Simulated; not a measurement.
# Be5Pt (F-43m): test of the smearing width, by script

A script is to give a test of the smearing width; the system is Be5Pt (F-43m).

Computed with the Python package of the program. Level of theory: DFT r2SCAN, plane waves, PAW.

### 1 Starting point

The structure is cubic, space group F-43m (No. 216). Conventional cell: a = 5.963 Å, b = 5.963 Å, c = 5.963 Å, α = 90.00°, β = 90.00°, γ = 90.00°. Be (site symmetry -43m) has 12 Be at 2.47 Å and 4 Pt at 2.58 Å in its first shell of neighbours. Around Be (site symmetry 3m) lie 9 Be at 2.10 to 2.47 Å and 3 Pt at 2.47 Å. Pt (site symmetry -43m) is surrounded by 16 Be at 2.47 to 2.58 Å.

be5pt.extxyz, read by the script:

```xyz
6
Lattice="0.0 2.98130207 2.98130207 2.98130207 0.0 2.98130207 2.98130207 2.98130207 0.0" Properties=species:S:1:pos:R:3 pbc="T T T"
Be    1.49065103    1.49065103    1.49065103
Be    2.24037323    2.24037323    3.72223088
Be    2.24037323    3.72223088    2.24037323
Be    3.72223088    2.24037323    2.24037323
Be    3.72223088    3.72223088    3.72223088
Pt    0.00000000    0.00000000    0.00000000
```

### 2 Script

run_smear.py

```python
"""Smearing width test for Be5Pt."""

import dft as az
from tabulate import tabulate

K_DENSITY = 3.4

be5pt = az.Crystal.from_extxyz("be5pt.extxyz")

base = be5pt.calculation().functional(az.Functional.R2SCAN).kpoints(density=K_DENSITY).forces().stress()

rows = []
for value in [0.5, 0.3, 0.2, 0.1]:
    summary = base.occupations("fermi_dirac", width=value).run().report
    rows.append((value, summary["free_energy_ev"] / len(summary["lattice"]["sites"]), summary["n_iterations"], sum(summary["stress_gpa"][i][i] for i in range(3)) / 3, max(abs(f) for row in summary["forces_ev_ang"] for f in row), summary["n_kpoints"]))

print(tabulate(rows, headers=["width (eV)", "F/atom (eV)", "iterations", "P (GPa)", "max component (eV/A)", "k-points"], floatfmt=".4f", tablefmt="simple"))

# the last row is the reference
for row in rows[:-1]:
    shift = 1000 * (row[1] - rows[-1][1])
    print(f"{row[0]}: {shift:+.2f} meV/atom" + ("  (within 5 meV)" if abs(shift) < 5 else ""))
```

### 3 The input behind the calls

The package turns the script's settings into the engine's input (first run):

```yaml
crystal:
  lattice:
    - [0.0, 2.98130207, 2.98130207]
    - [2.98130207, 0.0, 2.98130207]
    - [2.98130207, 2.98130207, 0.0]
  atoms:
    - { symbol: Be, position: [0.24999999916144022, 0.24999999916144022, 0.24999999916144022] }
    - { symbol: Be, position: [0.6242626195875549, 0.6242626195875549, 0.12721213117461788] }
    - { symbol: Be, position: [0.6242626195875549, 0.12721213117461788, 0.6242626195875549] }
    - { symbol: Be, position: [0.12721213117461788, 0.6242626195875549, 0.6242626195875549] }
    - { symbol: Be, position: [0.6242626195875549, 0.6242626195875549, 0.6242626195875549] }
    - { symbol: Pt, position: [0.0, 0.0, 0.0] }
kpoints:
  mp_grid:
    kspacing: 0.29411764705882354
hamiltonian:
  xc: r2scan
scf:
  occupations:
    method: fermi_dirac
    width: 0.5
output:
  forces: true
  stress: true
```

### 4 The run

On the command line:

```
python run_smear.py
```

Standard output:

```text
DeckWarning: basis.ecutwfc = 500 eV, auto-derived from the records' recommended cutoffs: set by Be (their level for a meta-GGA)
  width (eV)    F/atom (eV)    iterations    P (GPa)    max component (eV/A)    k-points
------------  -------------  ------------  ---------  ----------------------  ----------
      0.5000     -2167.7674             6     1.2628                  0.0813          20
      0.3000     -2167.7398             6     0.3608                  0.0694          20
      0.2000     -2167.7335             6     0.1152                  0.0606          20
      0.1000     -2167.7302             7    -0.0340                  0.0518          20
0.5: -37.17 meV/atom
0.3: -9.58 meV/atom
0.2: -3.25 meV/atom  (within 5 meV)
```

(Warnings from the package without file and line.)

It took 25 s on 1 thread of Arm Neoverse V1, shared host; peak memory 0.53 GiB.

### 5 What changed from run to run

The engine's inputs for the other runs:

Run 2, against run 1:

```diff
@@ -21 +21 @@
-    width: 0.5
+    width: 0.3
```

Run 3, against run 1:

```diff
@@ -21 +21 @@
-    width: 0.5
+    width: 0.2
```

Run 4, against run 1:

```diff
@@ -21 +21 @@
-    width: 0.5
+    width: 0.1
```

### 6 Run by run

One row for each of the 4 runs:

```csv
run,width (eV),energy from run 4 (meV/atom),the same at zero width (meV/atom),pressure (GPa),SCF cycles,CPU time (s)
1,0.5,-37.17,11.11,1.26,6,6.6
2,0.3,-9.58,1.97,0.36,6,5.7
3,0.2,-3.25,0.18,0.12,6,5.7
4,0.1,0.00,0.00,-0.03,7,6.1
```

Energies are free energies F = E - TS of the smeared occupations. 

### 7 Outcome

| quantity | value |
| --- | --- |
| runs compared | 4 |
| last run but one, from the last | -3.25 meV/atom |
| within 5 meV/atom of the last run from | 0.2 |

What this shows: Going from 0.1 to 0.5 eV changes F by -37.2 meV an atom. The pressure moves from -0.03 to 1.26 GPa. Caveats:
- The smearing is wide enough that free energy and stress hold a thermal part of the electrons.
- Pressure is positive in compression.
- Spin-orbit coupling, which matters for elements this heavy, is left out.
- The structure comes from a database of computed cells and needn't be a stable or known phase.
